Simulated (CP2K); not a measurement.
# C8H18 (2,3,3-trimethylpentane): a chain of runs, part 2 of 2

CP2K 2026.2.

## (5) Energy and forces at PDG (run 4)

Contents of molecule.xyz:

```xyz
26

C      9.336137     6.881793     6.892101
C      8.723485     7.146501     8.264247
C      7.865184     8.384014     8.296106
C      6.799018     8.404518     7.241780
C      7.293966     8.587702     9.670703
C      9.085422    10.156927     7.928171
C      8.324485    11.348877     8.399595
C     10.388814     9.978431     8.628817
H     10.118363     6.118214     6.899277
H      8.610307     6.546775     6.147027
H      9.792753     7.780272     6.468996
H      8.180189     6.232156     8.612844
H      9.530344     7.255061     9.022599
H      7.214628     8.500180     6.234826
H      6.149089     7.519500     7.206209
H      6.122239     9.257519     7.343596
H      8.075159     8.749360    10.418817
H      6.680484     7.762826    10.059850
H      6.656404     9.473935     9.733939
H      9.119845    10.042722     6.830330
H      8.756964    12.322179     8.127916
H      7.302265    11.364251     8.012586
H      8.221359    11.381021     9.488532
H     10.258402     9.767364     9.694715
H     10.966965     9.136340     8.239771
H     11.067180    10.841812     8.588877
```

Contents of gas.inp:

```
&GLOBAL
   PROJECT gas
   RUN_TYPE ENERGY_FORCE
   PRINT_LEVEL MEDIUM
&END GLOBAL

&FORCE_EVAL
   METHOD QUICKSTEP
   &DFT
      &QS
         METHOD PDG
         EPS_DEFAULT 1.0E-10
         &SE
            &COULOMB
               CUTOFF [angstrom] 50
               RC_RANGE [angstrom] 0
            &END COULOMB
            &EXCHANGE
               CUTOFF [angstrom] 50
               RC_RANGE [angstrom] 0
            &END EXCHANGE
         &END SE
      &END QS
      &POISSON
         PERIODIC NONE
         POISSON_SOLVER ANALYTIC
      &END POISSON
      &SCF
         SCF_GUESS ATOMIC
         EPS_SCF 1.0E-06
         MAX_SCF 100
         ADDED_MOS 4
         &DIAGONALIZATION
            ALGORITHM STANDARD
         &END DIAGONALIZATION
         &MIXING
            METHOD DIRECT_P_MIXING
            ALPHA 0.4
         &END MIXING
      &END SCF
      &PRINT
         &MOMENTS
            PERIODIC F
            REFERENCE COM
            MAX_MOMENT 1
         &END MOMENTS
         &MO ON
            ENERGIES T
            OCCUPATION_NUMBERS T
            NDIGITS 6
            &EACH
               QS_SCF 0
            &END EACH
            ADD_LAST NUMERIC
         &END MO
         &HIRSHFELD OFF
         &END HIRSHFELD
      &END PRINT
   &END DFT
   &SUBSYS
      &CELL
         ABC 16.9 18.2 16.3
         PERIODIC NONE
      &END CELL
      &TOPOLOGY
         COORD_FILE_NAME molecule.xyz
         COORD_FILE_FORMAT XYZ
         &CENTER_COORDINATES
         &END CENTER_COORDINATES
      &END TOPOLOGY
   &END SUBSYS
   &PRINT
      &FORCES ON
      &END FORCES
   &END PRINT
&END FORCE_EVAL
```

The run is started by

```bash
$ OMP_NUM_THREADS=1 cp2k.psmp -i gas.inp -o gas.out
```

What it wrote:

```text
CP2K| version string:                                       CP2K version 2026.2
[...]
 GLOBAL| Method name                                                        CP2K
[...]
 GLOBAL| Run type                                                   ENERGY_FORCE
[...]
                             - Atoms:                                         26
[...]
                             - Spherical basis functions:                     50
[...]
 Number of electrons:                                                         50
[...]
     1 P_Mix/Diag. 0.40E+00    0.0     0.84747475       -30.0739102050 -3.01E+01
[...]
    16 DIIS/Diag.  0.85E-07    0.0     0.00000008       -45.7217272188 -3.04E-12
  *** SCF run converged in    16 steps ***
  Core-core repulsion energy [eV]:                           5698.91768082327417
  Core Hamiltonian energy [eV]:                             -1823.60433701460465
  Two-electron integral energy [eV]:                       -10238.92962749033904
  Electronic energy [eV]:                                   -6943.06915075977395
  Total energy [eV]:                                        -1244.15146993650001
  Atomic reference energy [eV]:                              1243.54846833201032
  Heat of formation [kcal/mol]:                               -13.90554844478159
[...]
 ENERGY| Total FORCE_EVAL ( QS ) energy [hartree]            -45.721727218836008
 FORCES| Atomic forces [hartree/bohr]
 FORCES|   Atom     x               y               z               |f|
 FORCES|      1 -1.36332906E-03  2.62167204E-03  1.00909258E-03   3.12251473E-03
 FORCES|      2  1.06826280E-02  2.07458105E-04 -3.69526004E-03   1.13055971E-02
 FORCES|      3  2.36507087E-02  4.01017514E-02 -3.50899494E-03   4.66885375E-02
 FORCES|      4  2.12736620E-03  7.66489103E-03 -4.91800561E-03   9.35216663E-03
 FORCES|      5  2.08256793E-03  6.11736590E-03  3.22496916E-03   7.22216594E-03
 FORCES|      6 -3.36873381E-02 -5.17068523E-02  5.34309913E-03   6.19433938E-02
 FORCES|      7 -6.21956053E-03 -4.70634641E-04  3.58852788E-03   7.19596849E-03
 FORCES|      8  1.24363682E-03 -5.34475820E-03  4.01389142E-03   6.79885263E-03
 FORCES|      9 -5.01104766E-04  4.31183778E-04  5.78456654E-04   8.78429017E-04
 FORCES|     10 -2.90144113E-05 -5.59901919E-04 -1.38356744E-04   5.77472582E-04
 FORCES|     11  1.43305390E-03 -9.58037964E-04 -1.43898716E-03   2.24547640E-03
 FORCES|     12 -9.51352014E-04  5.08257216E-03  4.95395479E-06   5.17084470E-03
 FORCES|     13  7.38682525E-04 -1.04663512E-03  9.06586407E-04   1.56939347E-03
[...]
```

It took 0.97 s on 1 thread of Intel Xeon 6975P-C (Granite Rapids), shared host; peak memory 0.18 GiB.

## (6) What came out

What follows sums up all 2 parts.

```
                                                                        quantity           value
                                             run 1, PDG: total energy at the end    -45.79015 Eh
             run 1, PDG: dipole moment (of the density that the program reports)          0.04 D
                                                   run 1, PDG: heat of formation  -56.8 kcal/mol
                                              doublet anion, run 2: total energy    -45.69257 Eh
doublet anion, run 2: HOMO energy (Hartree–Fock orbitals) (highest over α and β)         2.04 eV
 doublet anion, run 2: LUMO energy (Hartree–Fock orbitals) (lowest over α and β)         8.33 eV
                 doublet anion, run 2: heat of formation at this unrelaxed shape    4.4 kcal/mol
                                  doublet anion, run 2: largest force on an atom      0.866 eV/Å
                                   doublet anion, run 3: total energy at the end    -45.71417 Eh
                                         doublet anion, run 3: heat of formation   -9.2 kcal/mol
                                                        run 4, PDG: total energy    -45.72173 Eh
             run 4, PDG: dipole moment (of the density that the program reports)          0.23 D
                                 run 4, PDG: HOMO energy (Hartree–Fock orbitals)        -8.58 eV
                                 run 4, PDG: LUMO energy (Hartree–Fock orbitals)         0.78 eV
                               run 4, PDG: HOMO–LUMO gap (Hartree–Fock orbitals)         9.35 eV
                           run 4, PDG: heat of formation at this unrelaxed shape  -13.9 kcal/mol
                                            run 4, PDG: largest force on an atom      3.185 eV/Å
```

What this shows: The optimisation (run 1, PDG) took 23 steps and changed the energy by -0.154 eV. The largest force (run 4, PDG) is 3.19 eV/Å: the shape isn't a stationary point for this species at this level. The measured heat of formation at 298 K is -51.7 kcal/mol (CRC Handbook of Chemistry and Physics); the method is off by -5.1 kcal/mol. The HOMO (doublet anion, run 2) lies at positive energy, 2.04 eV: the electron is unbound at this level or held by a compact basis; values depend on the basis. The optimisation (doublet anion, run 3) took 65 steps and changed the energy by -0.588 eV.
